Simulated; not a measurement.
# SnO: an energy map of one atom, part 2 of 3

This session takes SnO and sets out to map the energy of atom 1 (Sn) over a plane.

DFT PBEsol, scalar-relativistic, plane waves, PAW. Earlier steps stand in the parts before.

## (10) At p = 0.450, q = 0.000

File input.yaml:

```yaml
crystal:
  lattice:
    - [3.355005, 0.0, 0.0]
    - [0.0, 5.674104, 0.0]
    - [0.0, 0.0, 4.22197]
  atoms:
    - { symbol: Sn, position: [0.094842795, 0.2879879953, 0.513144] }
    - { symbol: Sn, position: [0.5, 0.768091, 0.013144] }
    - { symbol: O, position: [0.0, 0.89125, 0.736857] }
    - { symbol: O, position: [0.5, 0.10875, 0.236857] }
basis:
  ecutwfc: 420
kpoints:
  mp_grid: { grid: [8, 6, 6] }
hamiltonian:
  xc: pbesol
scf:
  occupations: { method: gaussian, width: 0.05 }
output:
  forces: true
  stress: true
  eigenvalues: true
  write_density: true
  write_potential: true
  elf: true
  volumetric_format: npy
```

The run is started by

```bash
$ dft run input.yaml --threads 1 --pin off --max-ram 2560MiB --backend cpu --events-out ev --progress --plain --runs-dir out
```

What it wrote, shortened:

```text
Warning: RAYON_NUM_THREADS=1 ignored (pool sized by the plan → 1); use --threads N
[...]
Pseudopotentials: kind: paw
Pseudopotential: Sn, paw, valence charge 14, recommended cutoff 420 eV (normal), Sn.paw
Pseudopotential: O, paw, valence charge 6, recommended cutoff 420 eV (normal), O.paw
Functional definition: PBEsol
[...]
Crystal: 4 atoms, lattice volume = 80.372 Å³
[...]
  atom   1  Sn    -0.65581246    -2.24286638    -0.40890096
  atom   2  Sn     0.02984687     1.38510845    -0.31729131
  atom   3  O      0.19082057     0.24971178     0.42182134
  atom   4  O      0.43514686     0.60800782     0.30443040
[...]
--- Stress (GPa, compression-positive) ---
       -6.738930      -1.703518      -0.600652
       -1.703519     -10.711901       0.121787
       -0.600652       0.121785      -5.944542
  P = ⅓ Tr σ = -7.7985 GPa (-77.985 kbar)
--- Band table (eV; the first three rows and the last of 148) ---
[... band rows left out ...]
[...]
```

Run time: 19 s. Hardware: 1 thread of Intel Xeon Platinum 8488C (Sapphire Rapids), shared host; peak memory 0.53 GiB.

Density in a lattice plane of the grid's cell (edges 5.67 and 4.22 Å, at 0.500 of the third edge), which holds Sn and O.

Ten even steps from ' ' (0.03 e/Å³) to '@' (14.42 e/Å³):
```
                                ..--++++--..    
                                  ........      
                                                
                                                
                                                
                                                
                                                
                                                
  ........                                      
  ::====::..                                    
..::====--..                                    
  ..::::..                        ..::::..      
                                ::==####==..    
                                ::**@@@@++::    
```
Columns run along the first of these edges and rows up along the second, over one cell in 24 and 14 even steps from the bottom left corner. Atoms in the plane (fractional): Sn at (0.77, 0.01), O at (0.11, 0.24).

ELF in the same plane.

Values, 8 rows by 12 columns:
```
0.08 0.06 0.06 0.04 0.05 0.10 0.40 0.46 0.34 0.16 0.21 0.20
0.04 0.03 0.05 0.12 0.18 0.15 0.15 0.29 0.28 0.22 0.16 0.10
0.02 0.06 0.12 0.19 0.25 0.25 0.14 0.07 0.07 0.07 0.05 0.03
0.20 0.42 0.31 0.18 0.20 0.23 0.14 0.06 0.04 0.03 0.02 0.04
0.73 0.82 0.76 0.42 0.15 0.13 0.13 0.27 0.45 0.34 0.15 0.27
0.82 0.48 0.67 0.69 0.18 0.08 0.32 0.67 0.50 0.38 0.26 0.34
0.71 0.80 0.85 0.70 0.16 0.08 0.59 0.54 0.31 0.08 0.15 0.21
0.21 0.55 0.62 0.31 0.05 0.11 0.62 0.47 0.15 0.00 0.03 0.22
```
Columns run along the first of these edges and rows up along the second, over one cell in 12 and 8 even steps from the bottom left corner. Atoms in the plane (fractional): Sn at (0.77, 0.01), O at (0.11, 0.24).

Both are smooth fields of the valence electrons: close to the nuclei they are not physical.

Maxima of ELF outside the ion cores: 0.87 beside O, off the lines to its neighbours, 0.6 Å from O; 0.84 in the shell around O, 0.6 Å from O; 0.71 beside Sn, off the lines to its neighbours, 1.4 Å from Sn.

## (11) p = 0.450, q = 0.450

input.yaml: that of step 10 with these lines changed.

```diff
@@ -6,3 +6,3 @@
   atoms:
-    - { symbol: Sn, position: [0.094842795, 0.2879879953, 0.513144] }
+    - { symbol: Sn, position: [0.094842795, 0.2879879953, 0.6197293144] }
     - { symbol: Sn, position: [0.5, 0.768091, 0.013144] }
@@ -22,5 +22 @@
   eigenvalues: true
-  write_density: true
-  write_potential: true
-  elf: true
-  volumetric_format: npy
```

The run is started by

```bash
$ dft run input.yaml --threads 1 --pin off --max-ram 2560MiB --backend cpu --events-out ev --progress --plain --runs-dir out
```

What it wrote, shortened:

```text
[...]
SCF converged after 7 iterations
Free energy (F): -13019.843110 eV
[...]
E sigma→0 (E₀):  -13019.843110 eV
Fermi energy:    7.207074 eV
[...]
--- Forces (eV/Å), atoms counted from 1 ---
  atom   1  Sn     0.05264053    -2.91259680    -1.40338994
  atom   2  Sn     0.06404062     1.68022078     0.28250155
  atom   3  O      0.21997313     0.38042256     0.48165394
  atom   4  O     -0.33665489     0.85195780     0.63922459
[...]
--- Stress (GPa, compression-positive) ---
       -6.284426      -0.063187       1.053796
       -0.063187     -13.034843      -3.759823
        1.053796      -3.759824     -11.363817
  P = ⅓ Tr σ = -10.2277 GPa (-102.277 kbar)
--- Band table (eV; the first three rows and the last of 148) ---
[... band rows left out ...]
[...]
```

Wall time 15 s (1 thread of Intel Xeon Platinum 8488C (Sapphire Rapids), shared host); peak memory 0.54 GiB.

## (12) At p = -0.450, q = -0.225

input.yaml: that of step 11 with these lines changed.

```diff
@@ -6,3 +6,3 @@
   atoms:
-    - { symbol: Sn, position: [0.094842795, 0.2879879953, 0.6197293144] }
+    - { symbol: Sn, position: [-0.094842795, 0.1758300047, 0.4598513428] }
     - { symbol: Sn, position: [0.5, 0.768091, 0.013144] }
```

The run is started by

```bash
$ dft run input.yaml --threads 1 --pin off --max-ram 2560MiB --backend cpu --events-out ev --progress --plain --runs-dir out
```

What it wrote, shortened:

```text
[...]
SCF converged after 8 iterations
Free energy (F): -13018.823006 eV
[...]
E sigma→0 (E₀):  -13018.823006 eV
Fermi energy:    8.134324 eV
[...]
--- Forces (eV/Å), atoms counted from 1 ---
  atom   1  Sn     9.22887031     6.06565498     6.91835067
  atom   2  Sn    -0.19162719    -0.96079011    -0.45149314
  atom   3  O     -0.12850613    -1.17398859     0.46266920
  atom   4  O     -8.90873492    -3.93087475    -6.92958033
[...]
--- Stress (GPa, compression-positive) ---
       26.027143       7.925089      16.989004
        7.925087       9.781427       5.264150
       16.989005       5.264154      15.875336
  P = ⅓ Tr σ = 17.2280 GPa (172.280 kbar)
--- Band table (eV; the first three rows and the last of 148) ---
[... band rows left out ...]
[...]
```

It took 16 s on 1 thread of Intel Xeon Platinum 8488C (Sapphire Rapids), shared host; peak memory 0.54 GiB.

## (13) At p = -0.450, q = 0.225

input.yaml: that of step 12 with these lines changed.

```diff
@@ -6,3 +6,3 @@
   atoms:
-    - { symbol: Sn, position: [-0.094842795, 0.1758300047, 0.4598513428] }
+    - { symbol: Sn, position: [-0.094842795, 0.1758300047, 0.5664366572] }
     - { symbol: Sn, position: [0.5, 0.768091, 0.013144] }
```

The run is started by

```bash
$ dft run input.yaml --threads 1 --pin off --max-ram 2560MiB --backend cpu --events-out ev --progress --plain --runs-dir out
```

What it wrote, shortened:

```text
[...]
SCF converged after 8 iterations
Free energy (F): -13019.727196 eV
[...]
E sigma→0 (E₀):  -13019.727196 eV
Fermi energy:    7.919474 eV
[...]
--- Forces (eV/Å), atoms counted from 1 ---
  atom   1  Sn     0.59458929     7.84710643    -2.14991272
  atom   2  Sn    -0.18813296    -0.59332297     0.76901564
  atom   3  O      0.82131017    -5.96890395     2.23663153
  atom   4  O     -1.22775030    -1.28488185    -0.85575561
[...]
--- Stress (GPa, compression-positive) ---
        3.056025      -0.998234       4.579881
       -0.998233      21.438738     -10.175004
        4.579881     -10.175005       6.711620
  P = ⅓ Tr σ = 10.4021 GPa (104.021 kbar)
--- Band table (eV; the first three rows and the last of 148) ---
[... band rows left out ...]
[...]
```

Wall time 15 s (1 thread of Intel Xeon Platinum 8488C (Sapphire Rapids), shared host); peak memory 0.53 GiB.

## (14) At p = -0.225, q = -0.450

input.yaml: that of step 13 with these lines changed.

```diff
@@ -6,3 +6,3 @@
   atoms:
-    - { symbol: Sn, position: [-0.094842795, 0.1758300047, 0.5664366572] }
+    - { symbol: Sn, position: [-0.0474213975, 0.2038695024, 0.4065586856] }
     - { symbol: Sn, position: [0.5, 0.768091, 0.013144] }
```

The run is started by

```bash
$ dft run input.yaml --threads 1 --pin off --max-ram 2560MiB --backend cpu --events-out ev --progress --plain --runs-dir out
```

What it wrote, shortened:

```text
[...]
SCF converged after 8 iterations
Free energy (F): -13019.441750 eV
[...]
E sigma→0 (E₀):  -13019.441750 eV
Fermi energy:    8.173290 eV
[...]
--- Forces (eV/Å), atoms counted from 1 ---
  atom   1  Sn     5.67755796     4.21462947     5.43041212
  atom   2  Sn    -0.08775957    -0.66639509    -0.91682036
  atom   3  O     -0.14316955     0.32713109    -0.14452032
  atom   4  O     -5.44661414    -3.87536523    -4.36916253
[...]
--- Stress (GPa, compression-positive) ---
       23.732856       6.675682       7.713424
        6.675683       5.724597       8.830035
        7.713428       8.830035       3.999327
  P = ⅓ Tr σ = 11.1523 GPa (111.523 kbar)
--- Band table (eV; the first three rows and the last of 148) ---
[... band rows left out ...]
[...]
```

It took 15 s on 1 thread of Intel Xeon Platinum 8488C (Sapphire Rapids), shared host; peak memory 0.53 GiB.

## (15) p = -0.225, q = 0.000

input.yaml: that of step 14 with these lines changed.

```diff
@@ -6,3 +6,3 @@
   atoms:
-    - { symbol: Sn, position: [-0.0474213975, 0.2038695024, 0.4065586856] }
+    - { symbol: Sn, position: [-0.0474213975, 0.2038695024, 0.513144] }
     - { symbol: Sn, position: [0.5, 0.768091, 0.013144] }
@@ -22 +22,5 @@
   eigenvalues: true
+  write_density: true
+  write_potential: true
+  elf: true
+  volumetric_format: npy
```

The run is started by

```bash
$ dft run input.yaml --threads 1 --pin off --max-ram 2560MiB --backend cpu --events-out ev --progress --plain --runs-dir out
```

What it wrote, shortened:

```text
[...]
SCF converged after 8 iterations
Free energy (F): -13020.796193 eV
[...]
E sigma→0 (E₀):  -13020.796193 eV
Fermi energy:    7.935936 eV
[...]
--- Forces (eV/Å), atoms counted from 1 ---
  atom   1  Sn     1.28362933     2.08794604     0.37808010
  atom   2  Sn    -0.05698086    -0.11552735     0.00136624
  atom   3  O     -0.05910242    -0.98053168     0.42713744
  atom   4  O     -1.16754818    -0.99190427    -0.80662429
[...]
--- Stress (GPa, compression-positive) ---
        0.982585       1.667133       2.695576
        1.667133       4.276324      -0.860189
        2.695576      -0.860188       2.132075
  P = ⅓ Tr σ = 2.4637 GPa (24.637 kbar)
--- Band table (eV; the first three rows and the last of 148) ---
[... band rows left out ...]
[...]
```

Run time: 20 s. Hardware: 1 thread of Intel Xeon Platinum 8488C (Sapphire Rapids), shared host; peak memory 0.52 GiB.

Density in a lattice plane of the grid's cell (edges 5.67 and 4.22 Å, at 0.500 of the third edge), which holds Sn and O.

Ten even steps from '0' (0.02 e/Å³) to '9' (14.37 e/Å³):
```
000000000000000013553100
000000000000000001111000
000000000000000000000000
000000000000000000000000
000000000000000000000000
000000000000000000000000
000000000000000000000000
000000000000000000000000
011110000000000000000000
024421000000000000000000
124431000000000000000000
012210000000000001221000
000000000000000024774100
000000000000000026995200
```
Columns run along the first of these edges and rows up along the second, over one cell in 24 and 14 even steps from the bottom left corner. Atoms in the plane (fractional): Sn at (0.77, 0.01), O at (0.11, 0.24).

ELF in the same plane.

Ten even steps from '0' (0.00) to '9' (0.86):
```
112221000003675431001221
000000000001465543222221
000000000001245443322110
000011111100012332211100
000111122110000111000000
011111111110000000000000
234322111110000000000001
678764211000001222110013
899998521000024666432136
986689741000257765432247
985589852001478654433237
899999852002686542112225
689998731003776420000122
246775310014775410000122
```
Columns run along the first of these edges and rows up along the second, over one cell in 24 and 14 even steps from the bottom left corner. Atoms in the plane (fractional): Sn at (0.77, 0.01), O at (0.11, 0.24).

Both are smooth fields of the valence electrons: close to the nuclei they are not physical.

Outside the cores ELF peaks at 0.86 beside O, off the lines to its neighbours, 0.6 Å from O; 0.83 in the shell around O, 0.6 Å from O; 0.80 beside Sn, off the lines to its neighbours, 1.5 Å from Sn.

## (16) Point p = -0.225, q = 0.450

input.yaml: that of step 15 with these lines changed.

```diff
@@ -6,3 +6,3 @@
   atoms:
-    - { symbol: Sn, position: [-0.0474213975, 0.2038695024, 0.513144] }
+    - { symbol: Sn, position: [-0.0474213975, 0.2038695024, 0.6197293144] }
     - { symbol: Sn, position: [0.5, 0.768091, 0.013144] }
@@ -22,5 +22 @@
   eigenvalues: true
-  write_density: true
-  write_potential: true
-  elf: true
-  volumetric_format: npy
```

The run is started by

```bash
$ dft run input.yaml --threads 1 --pin off --max-ram 2560MiB --backend cpu --events-out ev --progress --plain --runs-dir out
```

What it wrote, shortened:

```text
[...]
SCF converged after 8 iterations
Free energy (F): -13020.082432 eV
[...]
E sigma→0 (E₀):  -13020.082432 eV
Fermi energy:    7.556903 eV
[...]
--- Forces (eV/Å), atoms counted from 1 ---
  atom   1  Sn    -0.22634902     4.38821495    -2.81736503
  atom   2  Sn    -0.08568825     0.02767661     0.99713817
  atom   3  O      0.24584503    -4.14637684     1.14001367
  atom   4  O      0.06619751    -0.26953807     0.68022465
[...]
--- Stress (GPa, compression-positive) ---
       -2.067096      -0.685065       0.178615
       -0.685064      14.212872      -9.380841
        0.178614      -9.380841      -5.044696
  P = ⅓ Tr σ = 2.3670 GPa (23.670 kbar)
--- Band table (eV; the first three rows and the last of 148) ---
[... band rows left out ...]
[...]
```

Wall time 15 s (1 thread of Intel Xeon Platinum 8488C (Sapphire Rapids), shared host); peak memory 0.54 GiB.

## (17) At p = 0.000, q = -0.225

input.yaml: that of step 16 with these lines changed.

```diff
@@ -6,3 +6,3 @@
   atoms:
-    - { symbol: Sn, position: [-0.0474213975, 0.2038695024, 0.6197293144] }
+    - { symbol: Sn, position: [0.0, 0.231909, 0.4598513428] }
     - { symbol: Sn, position: [0.5, 0.768091, 0.013144] }
```

The run is started by

```bash
$ dft run input.yaml --threads 1 --pin off --max-ram 2560MiB --backend cpu --events-out ev --progress --plain --runs-dir out
```

What it wrote, shortened:

```text
[...]
SCF converged after 8 iterations
Free energy (F): -13020.838652 eV
[...]
E sigma→0 (E₀):  -13020.838652 eV
Fermi energy:    7.998102 eV
[...]
--- Forces (eV/Å), atoms counted from 1 ---
  atom   1  Sn     0.00000000     0.37774504     1.59949695
  atom   2  Sn     0.00000000     0.20246806    -0.55901359
  atom   3  O      0.00000000     0.38031912    -0.01935006
  atom   4  O      0.00000000    -0.96053234    -1.02120048
[...]
--- Stress (GPa, compression-positive) ---
        0.907183       0.000000       0.000000
        0.000000      -1.521823       3.961095
        0.000000       3.961095      -0.797495
  P = ⅓ Tr σ = -0.4707 GPa (-4.707 kbar)
--- Band table (eV; the first three rows and the last of 100) ---
[... band rows left out ...]
[...]
```

Wall time 10 s (1 thread of Intel Xeon Platinum 8488C (Sapphire Rapids), shared host); peak memory 0.47 GiB.

## (18) Point p = 0.000, q = 0.225

input.yaml: that of step 17 with these lines changed.

```diff
@@ -6,3 +6,3 @@
   atoms:
-    - { symbol: Sn, position: [0.0, 0.231909, 0.4598513428] }
+    - { symbol: Sn, position: [0.0, 0.231909, 0.5664366572] }
     - { symbol: Sn, position: [0.5, 0.768091, 0.013144] }
```

The run is started by

```bash
$ dft run input.yaml --threads 1 --pin off --max-ram 2560MiB --backend cpu --events-out ev --progress --plain --runs-dir out
```

What it wrote, shortened:

```text
Warning: RAYON_NUM_THREADS=1 ignored (pool sized by the plan → 1); use --threads N
[...]
Pseudopotentials: kind: paw
Pseudopotential: Sn, paw, valence charge 14, recommended cutoff 420 eV (normal), Sn.paw
Pseudopotential: O, paw, valence charge 6, recommended cutoff 420 eV (normal), O.paw
Functional definition: PBEsol
[...]
Crystal: 4 atoms, lattice volume = 80.372 Å³
[...]
  atom   1  Sn     0.00000000    -0.41611160    -1.46198948
  atom   2  Sn     0.00000000     0.53957406     0.31646374
  atom   3  O      0.00000000    -0.37647430     0.34111468
  atom   4  O      0.00000000     0.25299949     0.80442271
[...]
--- Stress (GPa, compression-positive) ---
       -5.013703       0.000000       0.000000
        0.000000      -2.030994      -3.759006
        0.000000      -3.759006      -5.450265
  P = ⅓ Tr σ = -4.1650 GPa (-41.650 kbar)
--- Band table (eV; the first three rows and the last of 100) ---
[... band rows left out ...]
[...]
```

Wall time 9.8 s (1 thread of Intel Xeon Platinum 8488C (Sapphire Rapids), shared host); peak memory 0.47 GiB.

## (19) Point p = 0.225, q = -0.450

input.yaml: that of step 18 with these lines changed.

```diff
@@ -6,3 +6,3 @@
   atoms:
-    - { symbol: Sn, position: [0.0, 0.231909, 0.5664366572] }
+    - { symbol: Sn, position: [0.0474213975, 0.2599484976, 0.4065586856] }
     - { symbol: Sn, position: [0.5, 0.768091, 0.013144] }
```

The run is started by

```bash
$ dft run input.yaml --threads 1 --pin off --max-ram 2560MiB --backend cpu --events-out ev --progress --plain --runs-dir out
```

What it wrote, shortened:

```text
[...]
SCF converged after 8 iterations
Free energy (F): -13020.280353 eV
[...]
E sigma→0 (E₀):  -13020.280353 eV
Fermi energy:    7.877486 eV
[...]
--- Forces (eV/Å), atoms counted from 1 ---
  atom   1  Sn    -2.52274453     1.01810033     2.42658699
  atom   2  Sn     0.04267495     0.48809254    -0.96907246
  atom   3  O      0.09290816     0.30765294     0.24652573
  atom   4  O      2.38714703    -1.81382485    -1.70413438
[...]
--- Stress (GPa, compression-positive) ---
        3.972535      -4.553243      -3.281474
       -4.553244      -0.774121       6.126269
       -3.281478       6.126269      -1.766333
  P = ⅓ Tr σ = 0.4774 GPa (4.774 kbar)
--- Band table (eV; the first three rows and the last of 148) ---
[... band rows left out ...]
[...]
```

Run time: 16 s. Hardware: 1 thread of Intel Xeon Platinum 8488C (Sapphire Rapids), shared host; peak memory 0.53 GiB.

## (20) At p = 0.225, q = 0.000

input.yaml: that of step 19 with these lines changed.

```diff
@@ -6,3 +6,3 @@
   atoms:
-    - { symbol: Sn, position: [0.0474213975, 0.2599484976, 0.4065586856] }
+    - { symbol: Sn, position: [0.0474213975, 0.2599484976, 0.513144] }
     - { symbol: Sn, position: [0.5, 0.768091, 0.013144] }
@@ -22 +22,5 @@
   eigenvalues: true
+  write_density: true
+  write_potential: true
+  elf: true
+  volumetric_format: npy
```

The run is started by

```bash
$ dft run input.yaml --threads 1 --pin off --max-ram 2560MiB --backend cpu --events-out ev --progress --plain --runs-dir out
```

What it wrote, shortened:

```text
[...]
SCF converged after 6 iterations
Free energy (F): -13020.767979 eV
[...]
E sigma→0 (E₀):  -13020.767979 eV
Fermi energy:    7.669859 eV
[...]
--- Forces (eV/Å), atoms counted from 1 ---
  atom   1  Sn    -0.55273165    -1.72105957    -0.29858452
  atom   2  Sn     0.02233417     0.89851291    -0.23413628
  atom   3  O      0.12240343     0.43687767     0.18632032
  atom   4  O      0.40798592     0.38560837     0.34654147
[...]
--- Stress (GPa, compression-positive) ---
       -5.834932      -1.229938      -0.742568
       -1.229939      -7.687745       0.248001
       -0.742567       0.248001      -4.876114
  P = ⅓ Tr σ = -6.1329 GPa (-61.329 kbar)
--- Band table (eV; the first three rows and the last of 148) ---
[... band rows left out ...]
[...]
```

Wall time 18 s (1 thread of Intel Xeon Platinum 8488C (Sapphire Rapids), shared host); peak memory 0.52 GiB.

Density in a lattice plane of the grid's cell (edges 5.67 and 4.22 Å, at 0.500 of the third edge), which holds Sn and O.

Ten even steps from '0' (0.03 e/Å³) to '9' (14.40 e/Å³):
```
000000000000000013553100
000000000000000001111000
000000000000000000000000
000000000000000000000000
000000000000000000000000
000000000000000000000000
000000000000000000000000
000000000000000000000000
011110000000000000000000
024421000000000000000000
124431000000000000000000
012210000000000001221000
000000000000000024774100
000000000000000026995200
```
Columns run along the first of these edges and rows up along the second, over one cell in 24 and 14 even steps from the bottom left corner. Atoms in the plane (fractional): Sn at (0.77, 0.01), O at (0.11, 0.24).

ELF in the same plane.

Ten even steps from '0' (0.00) to '9' (0.85):
```
112221000013675421001221
000000000002465443222221
000000001101234433322111
000001111111112322211100
000011122211000111100000
011111122211000000000000
234432111111000000000000
688875311111001122110013
999998521000124565432136
996689741001257765432247
985589852001478654433237
999999852002686542112225
589999731004775420000122
246776310014775410000121
```
Columns run along the first of these edges and rows up along the second, over one cell in 24 and 14 even steps from the bottom left corner. Atoms in the plane (fractional): Sn at (0.77, 0.01), O at (0.11, 0.24).

Both are smooth fields of the valence electrons: close to the nuclei they are not physical.

The highest ELF values outside the cores: 0.86 beside O, off the lines to its neighbours, 0.6 Å from O; 0.83 in the shell around O, 0.6 Å from O; 0.72 beside Sn, off the lines to its neighbours, 1.5 Å from Sn.

(Part 2 of 3 ends here.)
